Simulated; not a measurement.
# Ca3Pb (Pm-3m): scan of the energy under strain, by script

Wanted for Ca3Pb (Pm-3m): a scan of the energy under strain.

Computed with the Python package of the program. Level of theory: DFT PBEsol, plane waves, PAW.

## Step 1: The system

It takes space group Pm-3m (No. 221, cubic). The conventional cell has a = 5.050 Å, b = 5.050 Å, c = 5.050 Å, α = 90.00°, β = 90.00°, γ = 90.00°. Ca (site symmetry 4/mmm) is surrounded by 8 Ca at 3.57 Å and 4 Pb at 3.57 Å. Pb (site symmetry m-3m) has 12 Ca at 3.57 Å as nearest neighbours.

The script holds or builds the structure itself.

## Step 2: Script

Input file run_strain.py:

```python
"""A biaxial strain scan of Ca3Pb."""

import dft as az
import matplotlib.pyplot as plt
import numpy as np

vectors0 = np.array([
    [5.04986, 0.0, 0.0],
    [0.0, 5.04986, 0.0],
    [0.0, 0.0, 5.04986],
])
sites = [
    ("Ca", (0.0, 0.5, 0.5)),
    ("Ca", (0.5, 0.5, 0.0)),
    ("Ca", (0.5, 0.0, 0.5)),
    ("Pb", (0.0, 0.0, 0.0)),
]


def make_crystal(cell):
    crystal = az.Crystal(lattice=az.Lattice.of(cell))
    for symbol, position in sites:
        crystal = crystal.atom(symbol, position)
    return crystal

# clamped ions: the fractional positions stay as typed
values = np.linspace(-0.05, 0.05, 7)
energies = []
for d in values:
    strain = np.diag([d, d, 0])
    cell = vectors0 @ (np.eye(3) + strain)
    calculation = (
        make_crystal(cell).calculation()
        .occupations("fermi_dirac")
        .functional("PBEsol")
        .basis(520)
        .kpoints(7, 7, 7)
        .stress()
    )
    rep = calculation.run(threads=1, backend="cpu").report
    energies.append(rep["free_energy_ev"] / len(sites))
    s = rep["stress_gpa"]
    print(f"d = {d:+.4f}  stress xx yy zz xy (GPa, compression positive): {s[0][0]:8.3f} {s[1][1]:8.3f} {s[2][2]:8.3f} {s[0][1]:8.3f}")
energies = np.array(energies)

for value, e in zip(values, energies):
    print(f"strain {value:7.3f}   E - Emin = {1000 * (e - energies.min()):9.3f} meV/atom")
plt.figure(figsize=(4.5, 3))
plt.plot(values, 1000 * (energies - energies.min()), "o-")
plt.xlabel("strain")
plt.ylabel("meV/atom")
plt.tight_layout()
plt.savefig("strain.png", dpi=100)
curvature = 2 * np.polyfit(values, energies, 3)[1]
volume = abs(np.linalg.det(vectors0)) / len(sites)
print(f"d2E/dd2 over the volume: {curvature / volume * 160.21766:.1f} GPa")
```

## Step 3: What the engine is handed

The package turns the script's settings into the engine's input (first run):

```yaml
crystal:
  lattice:
    - [4.7973669999999995, 0.0, 0.0]
    - [0.0, 4.7973669999999995, 0.0]
    - [0.0, 0.0, 5.04986]
  atoms:
    - { symbol: Ca, position: [0.0, 0.5, 0.5] }
    - { symbol: Ca, position: [0.5, 0.5, 0.0] }
    - { symbol: Ca, position: [0.5, 0.0, 0.5] }
    - { symbol: Pb, position: [0.0, 0.0, 0.0] }
basis:
  ecutwfc: 520.0
kpoints:
  mp_grid:
    grid: [7, 7, 7]
hamiltonian:
  xc: pbesol
scf:
  occupations:
    method: fermi_dirac
output:
  stress: true
```

## Step 4: Launch

Started as:

```sh
> python run_strain.py
```

Output:

```text
d = -0.0500  stress xx yy zz xy (GPa, compression positive):    3.250    3.250    0.625    0.000
d = -0.0333  stress xx yy zz xy (GPa, compression positive):    1.636    1.636    0.060    0.000
d = -0.0167  stress xx yy zz xy (GPa, compression positive):    0.267    0.267   -0.438    0.000
d = +0.0000  stress xx yy zz xy (GPa, compression positive):   -0.885   -0.885   -0.885    0.000
d = +0.0167  stress xx yy zz xy (GPa, compression positive):   -1.846   -1.846   -1.296    0.000
d = +0.0333  stress xx yy zz xy (GPa, compression positive):   -2.639   -2.639   -1.678    0.000
d = +0.0500  stress xx yy zz xy (GPa, compression positive):   -3.287   -3.287   -2.034    0.000
strain  -0.050   E - Emin =    21.603 meV/atom
strain  -0.033   E - Emin =     6.075 meV/atom
strain  -0.017   E - Emin =     0.000 meV/atom
strain   0.000   E - Emin =     2.178 meV/atom
strain   0.017   E - Emin =    11.510 meV/atom
strain   0.033   E - Emin =    27.004 meV/atom
strain   0.050   E - Emin =    47.765 meV/atom
d2E/dd2 over the volume: 129.5 GPa
```

Wall time 66 s (1 thread of Arm Neoverse V1, shared host); peak memory 0.54 GiB.

## Step 5: Inputs of later runs

The engine's inputs for some of the other runs:

Run 2, against run 1:

```diff
@@ -3,2 +3,2 @@
-    - [4.7973669999999995, 0.0, 0.0]
-    - [0.0, 4.7973669999999995, 0.0]
+    - [4.881531333333333, 0.0, 0.0]
+    - [0.0, 4.881531333333333, 0.0]
```

Run 5, against run 1:

```diff
@@ -3,2 +3,2 @@
-    - [4.7973669999999995, 0.0, 0.0]
-    - [0.0, 4.7973669999999995, 0.0]
+    - [5.134024333333333, 0.0, 0.0]
+    - [0.0, 5.134024333333333, 0.0]
```

Run 6, against run 1:

```diff
@@ -3,2 +3,2 @@
-    - [4.7973669999999995, 0.0, 0.0]
-    - [0.0, 4.7973669999999995, 0.0]
+    - [5.2181886666666655, 0.0, 0.0]
+    - [0.0, 5.2181886666666655, 0.0]
```

## Step 6: Run by run

The 7 runs, in the order started:

```
run  strain  energy from run 3 (meV/atom)  pressure (GPa)  SCF cycles  CPU time (s)
  1  -0.050                         21.60            2.37           7             9
  2  -0.033                          6.07            1.11           7           9.7
  3  -0.017                          0.00            0.03           6           9.1
  4   0.000                          2.18           -0.89           6           4.9
  5   0.017                         11.51           -1.66           6           9.9
  6   0.033                         27.00           -2.32           7            10
  7   0.050                         47.76           -2.87           7            10
```

Energies are free energies F = E - TS of the smeared occupations. 

## Step 7: Summary of results

| quantity | value |
| --- | --- |
| curvature under the strain | 129.5 GPa |
| runs compared | 7 |
| range of energy | 47.76 meV/atom |
| lowest point, strain | -0.017 |

Against the unstrained cell the energy per atom changes by +19.42 meV at one end of the scan and +45.59 meV at the other, and its second derivative over the volume is 129.5 GPa. What to keep in mind:
- The curvature belongs to this strain pattern and to the cell's stress; it equals a single elastic constant only for simple patterns.
- In a metal a curvature from energy changes of a few meV or less hangs on mesh and smearing, in size and even in sign.
- Spin-orbit coupling, which matters for elements this heavy, is left out.
- The structure comes from a database of computed cells and needn't be a stable or known phase.
- The ions keep their fractional positions (clamped ions).
